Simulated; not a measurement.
# MgO: antiphase boundaries, part 2 of 3

This session works out the energy of an antiphase boundary, starting from MgO.

DFT PBE, scalar-relativistic, plane waves, PAW. Earlier steps stand in the parts before.

## 5. The output, continued: antiphase boundary on (1 1 0), species swapped

The COD entry's cell or inner coordinates are ideal or old and differ from later refinements, so a difference from it is no clean test against experiment.

The log, continued:

```text
preconditioner: auto → Resta (q_TF=auto, 2.481 Å⁻¹)  ε∞=3.0  [insulator: Δε(μ)=1.774 eV  Ē_g=13.811 eV  σ=0.050 eV  W_gap=1.00  n_scr=76 (ndim 8)  ℏωp=19.8 eV  f_vac=0.279  D(μ)=0.00/eV (n_scr^D=0)  ε∞_Penn≈3.0]
SCF iter   2: F=—  HF=-29922.849853 eV  |F-HF|=—  |Δ(HF+E_count)|=   7.64e-4  Δρ=1.22e-4  dr2=6.51e-6  ethr=1.87e-8  ⟨swp⟩=3.0  Hψ=10029  notcnv=0  defer=53
SCF iter   3: F=—  HF=-29922.850494 eV  |F-HF|=—  |Δ(HF+E_count)|=   6.41e-4  Δρ=4.75e-5  dr2=2.38e-6  ethr=3.39e-9  ⟨swp⟩=3.3  Hψ=8159  notcnv=0  defer=53
SCF iter   4: F=—  HF=-29922.850706 eV  |F-HF|=—  |Δ(HF+E_count)|=   2.12e-4  Δρ=1.86e-5  dr2=7.25e-7  ethr=1.24e-9  ⟨swp⟩=2.8  Hψ=6554  notcnv=0  defer=53
SCF iter   5: F=—  HF=-29922.850725 eV  |F-HF|=—  |Δ(HF+E_count)|=   1.90e-5  Δρ=3.38e-6  dr2=9.32e-8  ethr=3.78e-10  ⟨swp⟩=2.5  Hψ=6335  notcnv=0  defer=53
SCF iter   6: F=—  HF=-29922.850725 eV  |F-HF|=—  |Δ(HF+E_count)|=   1.42e-8  Δρ=3.24e-6  dr2=4.47e-8  ethr=4.85e-11  ⟨swp⟩=2.0  Hψ=6438  notcnv=0  defer=53
SCF iter   7: F=—  HF=-29922.850725 eV  |F-HF|=—  |Δ(HF+E_count)|=   1.48e-8  Δρ=6.70e-7  dr2=3.49e-9  ethr=2.33e-11  ⟨swp⟩=2.0  Hψ=6347  notcnv=0  defer=53
SCF iter   8: F=-29922.850725 eV  HF=-29922.850725 eV  |F-HF|=3.27e-11  |Δ(HF+E_count)|=  7.53e-10  Δρ=3.77e-7  dr2=4.33e-10  ethr=1.00e-12  ⟨swp⟩=13.5  Hψ=29765  notcnv=0
SCF 28 converged in 8 iterations: F = -29922.850725 eV  dr2 = 4.33e-10
relax step  28: F+E_penalty+E_count = -29922.85072519 eV  Δ(F+E_penalty+E_count) = -2.376e-2 eV  max|allowed force component| = 3.277e-3 eV/Å  Δτ_max = 0.0000 Å  P = -0.810 GPa  Ω = 339.345 Å³  fix = [a, b, alpha, beta, gamma]  reactions: a +6.737, b -9.262 GPa  stress off target by 9.50e-2 GPa on what of the cell is left free  SCF on the basis re-selected at this cell (its energy is not comparable with the rows above)  (8 SCF iters)
basis re-selected at this cell: Δ(F+E_penalty+E_count) = -2.376e-2 eV, ΔP = +0.033 GPa vs the last step (what re-selecting the basis moved, of the pressure what is left beyond the Pulay correction that the steps carried, after the strain that the cell walked since its last selection, with what the two solves' SCF thresholds leave and, on support functions, any second-order correction that the steps lacked; it is no measure of the basis error at this ecutwfc). This SCF's stress stands 9.50e-2 GPa from its target on what of the cell is left free (relax.cell.stress_tol is 1.00e-1 GPa) and its largest allowed force component is 3.28e-3 eV/Å (relax.f_tol is 2.00e-2 eV/Å): within both
WARN: The input density's exchange-correlation potential varies sharply where the density is thin. Do not read a vacuum level from v_tot or v_xc, or from such a field of the output density. On a cell that repeats whose density bears no net charge and no dipole along the vacuum's axis use v_es (v_loc + v_h of the components); under efield.dipole_correction with no amplitude use v_es + v_field, which holds any external_charges[].barrier, or the levels of the report's work_function block, which leave it out; under a non-zero efield.amplitude the vacuum is tilted and has no level; on a cell that repeats and bears such a dipole with no correction it is tilted too, and efield.dipole_correction with no amplitude gives each side of its ramp a level where efield: is served; in a cell that repeats whose density bears a net charge (total_charge, or a fill off its count) it is curved and has none; of a slab under crystal.periodic whose density bears no net charge use v_es, which has a level on each side, short of where the two are joined; of another it falls or rises all the way out and has none; of a slab beside external_charges read slab_vacuum_level instead, which it has where they leave it neutral. The grid or the basis barely resolves most such structure, and the values can differ between equally converged runs; as a rule a tighter scf.convergence.dr2_threshold does not remove it. Where the density itself ripples (under the LDA too) a higher basis.ecutwfc lessens it. The files hold the spikes' plane waves up to the density's cutoff. Files: v_tot and the like, and their columns of v_z.tsv (output.write_potential); v_xc and the like, and their columns of v_comp_z.tsv (output.write_potential_components); where files of the output density stand in their place, no point of their own thin density is over the threshold below, and this is of outcome.potential() and, of a run that writes arrays (npy), the arrays of these names. Measured: with its Gaussian average of σ = 0.25 Å subtracted twice, the exchange-correlation potential is over 0.1 eV at 5164 of the grid points where the equally averaged density (valence and model cores) is under 1e-3 e/Å³, and 0.833 eV at the most among them, at an averaged density of 7.4e-4 e/Å³. See output.write_potential in the manual, Limitations
SCF converged after 8 iterations
Free energy (F): -29922.850725 eV
Harris-Foulkes:  -29922.850725 eV  (|F-HF|=3.27e-11)
Internal energy: -29922.850725 eV  (E = F + TS)
E sigma→0 (E₀):  -29922.850725 eV
Fermi energy:    5.309901 eV
--- Per-component energies (eV) ---
  E_band       = -4388.917756
  E_kinetic    = 3047.380609
  E_local      = -51680.165617  (includes V_loc(G=0)·N_el)
  E_nonlocal   = 1714.188887
  E_hartree    = 22444.937463
  E_xc         = -1254.649312
  E_vxc        = -1606.983174  (∫ρ·V_xc dr)
  E_paw        = -5400.863239  (= ΣΔE_a)
  E_vpaw       = -753.244014  (= ΣTr[D̂ρ^β])
  E_aug_tail   = 0.029444  (compensation charges beyond the density's cutoff)
  E_ewald      = 1206.291040
  E_smearing   = -0.000000  (= −TS)
  E_closure    = 0.000000  (closes the sum)
  Σ components = -29922.850725   (vs F -29922.850725, Δ=0.00e0)
--- Forces (eV/Å), atoms counted from 1 ---
  atom   1  Mg    -0.00000000     0.00000000    -0.00185670
  atom   2  Mg     0.00000000     0.00000000     0.00327660
  atom   3  O     -0.00000000     0.00000000     0.00270385
  atom   4  O      0.00000000     0.00000000     0.00199952
  atom   5  Mg    -0.00000000     0.00000000     0.00000353
  atom   6  Mg    -0.00000000     0.00000000    -0.00000353
  atom   7  O      0.00000000     0.00000000     0.00103130
  atom   8  O      0.00000000    -0.00000000    -0.00103130
  atom   9  Mg    -0.00000000     0.00000000    -0.00327660
  atom  10  Mg    -0.00000000     0.00000000     0.00185670
  atom  11  O     -0.00000000     0.00000000    -0.00199952
  atom  12  O     -0.00000000     0.00000000    -0.00270385
  atom  13  O      0.00000000     0.00000000     0.00270385
  atom  14  O     -0.00000000     0.00000000     0.00199952
  atom  15  Mg    -0.00000000     0.00000000    -0.00185670
  atom  16  Mg     0.00000000     0.00000000     0.00327660
  atom  17  O     -0.00000000     0.00000000     0.00103130
  atom  18  O      0.00000000     0.00000000    -0.00103130
  atom  19  Mg    -0.00000000     0.00000000     0.00000353
  atom  20  Mg     0.00000000     0.00000000    -0.00000353
  atom  21  O      0.00000000     0.00000000    -0.00199952
  atom  22  O     -0.00000000     0.00000000    -0.00270385
  atom  23  Mg     0.00000000     0.00000000    -0.00327660
  atom  24  Mg     0.00000000     0.00000000     0.00185670
  max |Σ_I F_I| component: 2.17e-19 eV/Å
--- Stress (GPa, compression-positive) ---
        6.737414      -0.000000       0.000000
        0.000000      -9.261977       0.000000
        0.000000       0.000000       0.094983
  P = ⅓ Tr σ = -0.8099 GPa (-8.099 kbar)
--- Band table (eV; the first three rows and the last of 40) ---
  k-point 0: bands = ["-69.8702", "-69.8702", "-69.8702", "-69.8702", "-68.9582", "-68.9582", "-68.9523", "-68.9523", "-68.3823", "-68.3823", "-68.3823", "-68.3823", "-36.6893", "-36.6893", "-36.6893", "-36.6893", "-36.6470", "-36.6470", "-36.6470", "-36.6470", "-36.5281", "-36.5281", "-36.5281", "-36.5281", "-35.7305", "-35.7305", "-35.7269", "-35.7269", "-35.7182", "-35.7182", "-35.7073", "-35.7073", "-35.6920", "-35.6920", "-35.6885", "-35.6885", "-35.1809", "-35.1809", "-35.1808", "-35.1808", "-35.1234", "-35.1234", "-35.1230", "-35.1230", "-35.1089", "-35.1089", "-35.1088", "-35.1088", "-13.5274", "-13.5274", "-13.2582", "-13.2582", "-12.5600", "-12.5600", "-12.0721", "-12.0721", "-11.3022", "-11.3020", "-11.2925", "-11.2923", "-0.2215", "-0.2213", "0.1642", "0.1657", "0.3155", "0.3156", "0.5909", "0.5910", "1.1744", "1.1804", "1.3573", "1.3577", "1.9464", "1.9511", "2.1290", "2.1291", "2.2190", "2.2190", "2.5832", "2.5840", "2.8602", "2.8603", "3.0837", "3.1446", "3.1896", "3.1909", "3.2049", "3.2806", "3.4490", "3.4490", "3.4670", "3.4676", "4.4070", "4.4070", "4.4074", "4.4074", "6.2097", "6.4851", "6.7175", "7.0796", "9.0513", "9.4885", "10.0613", "10.7574", "11.3147", "11.7089", "12.9737", "13.0320", "13.0586", "13.1071", "13.5632", "13.9507", "14.0383", "14.4021", "14.4434", "14.4484", "14.6112", "14.8491", "14.9483", "15.2064"]
  k-point 1: bands = ["-69.8702", "-69.8702", "-69.8702", "-69.8702", "-68.9582", "-68.9582", "-68.9523", "-68.9523", "-68.3823", "-68.3823", "-68.3823", "-68.3823", "-36.6893", "-36.6893", "-36.6893", "-36.6893", "-36.6470", "-36.6470", "-36.6470", "-36.6470", "-36.5281", "-36.5281", "-36.5281", "-36.5281", "-35.7305", "-35.7305", "-35.7269", "-35.7269", "-35.7181", "-35.7181", "-35.7073", "-35.7073", "-35.6920", "-35.6920", "-35.6885", "-35.6885", "-35.1809", "-35.1809", "-35.1808", "-35.1808", "-35.1234", "-35.1234", "-35.1230", "-35.1230", "-35.1089", "-35.1089", "-35.1088", "-35.1088", "-13.5274", "-13.5274", "-13.2582", "-13.2582", "-12.5600", "-12.5600", "-12.0721", "-12.0721", "-11.3021", "-11.3021", "-11.2924", "-11.2924", "-0.2214", "-0.2214", "0.1650", "0.1650", "0.3156", "0.3156", "0.5910", "0.5910", "1.1773", "1.1773", "1.3576", "1.3576", "1.9488", "1.9488", "2.1290", "2.1290", "2.2190", "2.2190", "2.5836", "2.5836", "2.8602", "2.8602", "3.1058", "3.1058", "3.1902", "3.1902", "3.2511", "3.2511", "3.4491", "3.4491", "3.4674", "3.4674", "4.4070", "4.4070", "4.4075", "4.4075", "6.3087", "6.3087", "6.9345", "6.9345", "9.2296", "9.2296", "10.4072", "10.4072", "11.5582", "11.5582", "12.9877", "12.9877", "13.0960", "13.0960", "13.6858", "13.6858", "14.3123", "14.3123", "14.4232", "14.4232", "14.6967", "14.6967", "15.0510", "15.0510"]
  k-point 2: bands = ["-69.8702", "-69.8702", "-69.8702", "-69.8702", "-68.9578", "-68.9578", "-68.9527", "-68.9527", "-68.3823", "-68.3823", "-68.3823", "-68.3823", "-36.6893", "-36.6893", "-36.6893", "-36.6893", "-36.6469", "-36.6469", "-36.6469", "-36.6469", "-36.5284", "-36.5284", "-36.5284", "-36.5284", "-35.7318", "-35.7318", "-35.7313", "-35.7313", "-35.7124", "-35.7124", "-35.7063", "-35.7063", "-35.6930", "-35.6930", "-35.6894", "-35.6894", "-35.1814", "-35.1814", "-35.1814", "-35.1814", "-35.1232", "-35.1232", "-35.1229", "-35.1229", "-35.1089", "-35.1089", "-35.1089", "-35.1089", "-13.4489", "-13.4489", "-13.2076", "-13.2076", "-12.5473", "-12.5473", "-12.1371", "-12.1371", "-11.3142", "-11.3141", "-11.3006", "-11.3005", "-0.2427", "-0.2423", "-0.0595", "-0.0577", "0.0050", "0.0056", "0.3969", "0.3993", "1.5396", "1.5427", "1.5504", "1.5512", "1.8637", "1.8648", "2.1739", "2.1740", "2.2445", "2.2445", "2.7201", "2.7278", "2.8404", "2.8429", "2.8646", "2.8647", "3.0606", "3.1064", "3.3343", "3.3805", "3.3805", "3.3878", "3.4124", "3.4367", "4.3841", "4.3841", "4.3842", "4.3843", "6.5860", "6.7158", "7.1666", "7.3553", "9.3765", "9.6837", "10.3054", "10.8583", "11.1500", "11.3619", "12.2362", "12.4375", "12.9889", "13.0670", "13.2406", "13.3995", "13.4155", "13.8987", "13.9940", "13.9955", "14.2393", "14.7701", "15.0794", "15.2438"]
  k-point 39: bands = ["-69.8678", "-69.8678", "-69.8678", "-69.8678", "-68.9528", "-68.9528", "-68.9528", "-68.9528", "-68.3798", "-68.3798", "-68.3798", "-68.3798", "-36.6858", "-36.6858", "-36.6858", "-36.6858", "-36.6835", "-36.6835", "-36.6835", "-36.6835", "-36.5262", "-36.5262", "-36.5262", "-36.5262", "-35.7476", "-35.7476", "-35.7476", "-35.7476", "-35.7176", "-35.7176", "-35.7176", "-35.7176", "-35.6973", "-35.6973", "-35.6973", "-35.6973", "-35.1793", "-35.1793", "-35.1793", "-35.1793", "-35.1493", "-35.1493", "-35.1493", "-35.1493", "-35.1162", "-35.1162", "-35.1162", "-35.1162", "-12.6658", "-12.6658", "-12.6658", "-12.6658", "-12.0839", "-12.0839", "-12.0839", "-12.0839", "-10.9938", "-10.9938", "-10.9938", "-10.9938", "-0.8253", "-0.8253", "-0.8253", "-0.8253", "-0.1521", "-0.1521", "-0.1521", "-0.1521", "0.8794", "0.8794", "0.8794", "0.8794", "1.1642", "1.1642", "1.1642", "1.1642", "1.9539", "1.9539", "1.9539", "1.9539", "2.4171", "2.4171", "2.4171", "2.4171", "2.8899", "2.8899", "2.8899", "2.8899", "3.0331", "3.0331", "3.0331", "3.0331", "3.6408", "3.6408", "3.6408", "3.6408", "9.5423", "9.5423", "9.5423", "9.5423", "11.4516", "11.4516", "11.4516", "11.4516", "12.2070", "12.2070", "12.2070", "12.2070", "13.6944", "13.6944", "13.6944", "13.6944", "14.2465", "14.2465", "14.2465", "14.2465", "15.0359", "15.0359", "15.0359", "15.0359"]
--- Relaxed structure (22 steps of the walk, 22 accepted, 6 SCFs on fresh bases) ---
  F+E_penalty+E_count = -29922.85072519 eV   max|allowed force component| = 3.277e-3 eV/Å   (the final SCF, on the basis selected at the relaxed cell)
  cell:  # Å, volume = 339.3454 Å³
    - [3.0078233145, -2.0867663957808844e-128, 0.0]
    - [-2.9511333383567685e-128, 4.2537045245, 0.0]
    - [0.0, 0.0, 26.522981318682852]
  atoms:
    - { symbol: Mg, position: [-1.7435439459449334e-35, -4.3063922740301716e-36, 0.07185780171575468] }
    - { symbol: Mg, position: [0.5, 0.5, 0.12000672881811163] }
    - { symbol: O, position: [-7.430644551456889e-36, 0.5, 0.06840200950390464] }
    - { symbol: O, position: [0.5, 1.1514417845000453e-37, 0.12243298345506211] }
    - { symbol: Mg, position: [5.7319137493706706e-37, 1.7068973013428677e-36, 0.18154848928837125] }
    - { symbol: Mg, position: [0.5, 0.5, 0.2351181773782953] }
    - { symbol: O, position: [5.731913749370673e-37, 0.5, 0.18037375847965742] }
    - { symbol: O, position: [0.5, -6.171727964920255e-38, 0.23629290818700924] }
    - { symbol: Mg, position: [1.8581822209323468e-35, 9.994514689460397e-37, 0.29665993784855504] }
    - { symbol: Mg, position: [0.5, 0.5, 0.34480886495091195] }
    - { symbol: O, position: [-7.43064455145689e-36, 0.5, 0.29423368321160465] }
    - { symbol: O, position: [0.5, 1.1763129270452467e-36, 0.3482646571627619] }
    - { symbol: O, position: [2.8586617117315917e-35, 8.446976931092335e-37, 0.5684020095039047] }
    - { symbol: O, position: [0.5, 0.5, 0.6224329834550621] }
    - { symbol: Mg, position: [-2.543927538584329e-35, 0.5, 0.5718578017157547] }
    - { symbol: Mg, position: [0.5, 8.225900108468325e-37, 0.6200067288181115] }
    - { symbol: O, position: [-3.4287265882599115e-36, 2.9200563654921154e-37, 0.6803737584796574] }
    - { symbol: O, position: [0.5, 0.5, 0.7362929081870092] }
    - { symbol: Mg, position: [6.576068319732536e-36, 0.5, 0.6815484892883713] }
    - { symbol: Mg, position: [0.5, 9.994514689460397e-37, 0.7351181773782952] }
    - { symbol: O, position: [2.5741503565355563e-36, 4.688670946484186e-37, 0.7942336832116047] }
    - { symbol: O, position: [0.5, 0.5, 0.8482646571627619] }
    - { symbol: Mg, position: [-5.929925315258023e-36, 0.5, 0.7966599378485552] }
    - { symbol: Mg, position: [0.5, -2.1730009357084865e-36, 0.844808864950912] }
--- Löwdin populations: 24 sites ---
  site symbol       q [e]
     0     Mg      8.4694
     1     Mg      8.4763
     2      O      7.3496
     3      O      7.3922
     4     Mg      8.4691
     5     Mg      8.4691
     6      O      7.3817
     7      O      7.3817
     8     Mg      8.4763
     9     Mg      8.4694
    10      O      7.3922
    11      O      7.3496
    12      O      7.3496
    13      O      7.3922
    14     Mg      8.4694
    15     Mg      8.4763
    16      O      7.3817
    17      O      7.3817
    18     Mg      8.4691
    19     Mg      8.4691
    20      O      7.3922
    21      O      7.3496
    22     Mg      8.4763
    23     Mg      8.4694
  spilling = 0.009619 (of n_electrons = 192.000000)
```

Run time: 7.8 min. Hardware: 2 threads of AMD EPYC 9R45 (Zen 5), shared host; peak memory 1.6 GiB.

Relaxation path:

```csv
step,energy from step 1 (eV/cell),largest force component (eV/Å),pressure (GPa),volume (Å³)
1,0.0000,7.4209,11.95,230.90
2,-6.2802,5.1239,4.71,238.56
3,-10.4514,2.0665,2.08,246.67
4,-12.1760,0.8766,-0.81,258.22
5,-12.5014,0.0622,-2.14,269.76
6,-12.5188,0.1774,-0.23,265.52
7,-12.5253,0.0109,-1.23,267.20
8,-13.1535,0.0131,1.54,267.20
9,-13.4184,0.0397,-0.12,278.74
10,-13.4782,0.0760,-0.66,290.29
11,-13.4668,0.0651,-0.85,292.99
12,-13.4652,0.0433,-0.86,293.31
13,-13.4666,0.0039,-0.84,293.15
14,-13.6831,0.0059,-0.39,293.15
15,-13.7151,0.0387,-0.77,301.46
16,-13.6892,0.0390,-0.97,313.01
17,-13.7005,0.0116,-0.84,310.97
18,-13.7967,0.0106,-0.67,310.97
19,-13.7909,0.0254,-0.88,319.96
20,-13.7734,0.0186,-0.90,325.14
21,-13.7820,0.0013,-0.84,323.05
22,-13.8317,0.0024,-0.77,323.05
23,-13.8223,0.0069,-0.79,329.12
24,-13.8069,0.0286,-0.88,333.96
25,-13.8138,0.0011,-0.83,332.08
26,-13.8459,0.0019,-0.79,332.08
27,-13.8293,0.0035,-0.84,339.35
28,-13.8531,0.0033,-0.81,339.35
```

Step 1 is the start. Steps 8, 14, 18, 22, 26, 28 repeat the geometry before on a plane-wave basis chosen anew for that cell, so the energy can jump there without any move; the table keeps such jumps.

| input's cell | before | after | change |
| --- | --- | --- | --- |
| a (Å) | 3.008 | 3.008 | +0.0 % |
| b (Å) | 4.254 | 4.254 | -0.0 % |
| c (Å) | 18.047 | 26.523 | +47.0 % |
| volume (Å³/atom) | 9.62 | 14.14 | +47.0 % |

The largest move, 1.91 Å, apart from the change of the cell, is shared by several atoms, Mg10 among them.

Per atom:

```csv
atom,Löwdin electrons
Mg1,8.47
Mg2,8.48
O3,7.35
O4,7.39
Mg5,8.47
Mg6,8.47
O7,7.38
O8,7.38
Mg9,8.48
Mg10,8.47
O11,7.39
O12,7.35
O13,7.35
O14,7.39
Mg15,8.47
Mg16,8.48
O17,7.38
O18,7.38
Mg19,8.47
Mg20,8.47
O21,7.39
O22,7.35
Mg23,8.48
Mg24,8.47
```

The Löwdin counts miss 1.85 of the 192 electrons, which the atomic orbitals do not span, so they are no charges.

Density in a lattice plane of the grid's cell (edges 3.01 and 26.52 Å, at 0.000 of the third edge), which holds Mg and O.

Ten even steps from ' ' (0.00 e/Å³) to '@' (28.94 e/Å³):
```
            
            
    ..@@..  
::          
      --    
            
            
      ..    
..          
            
            
            
    ..::..  
@@..      ..
      ..    
::          
            
            
            
            
```
Columns run along the first of these edges and rows up along the second, over one cell in 6 and 20 even steps from the bottom left corner. Atoms in the plane (fractional): Mg at (1.00, 0.07), O at (0.50, 0.12), Mg at (0.00, 0.18), O at (0.50, 0.24), Mg at (0.00, 0.30), O at (0.50, 0.35), O at (0.00, 0.57), Mg at (0.50, 0.62), O at (1.00, 0.68), Mg at (0.50, 0.74), O at (0.00, 0.79), Mg at (0.50, 0.84).

ELF in the same plane.

Ten even steps from '0' (0.00) to '9' (0.82):
```
000000
000000
304240
496069
313431
993039
971117
961416
995059
210001
000000
014541
079397
240204
069896
424742
018981
119991
420102
000000
```
Columns run along the first of these edges and rows up along the second, over one cell in 6 and 20 even steps from the bottom left corner. Atoms in the plane (fractional): Mg at (1.00, 0.07), O at (0.50, 0.12), Mg at (0.00, 0.18), O at (0.50, 0.24), Mg at (0.00, 0.30), O at (0.50, 0.35), O at (0.00, 0.57), Mg at (0.50, 0.62), O at (1.00, 0.68), Mg at (0.50, 0.74), O at (0.00, 0.79), Mg at (0.50, 0.84).

Both are smooth fields of the valence electrons: close to the nuclei they are not physical.

The highest ELF values outside the cores: 0.84 in the shell around O, 0.6 Å from O.

(Part 2 of 3 ends here.)
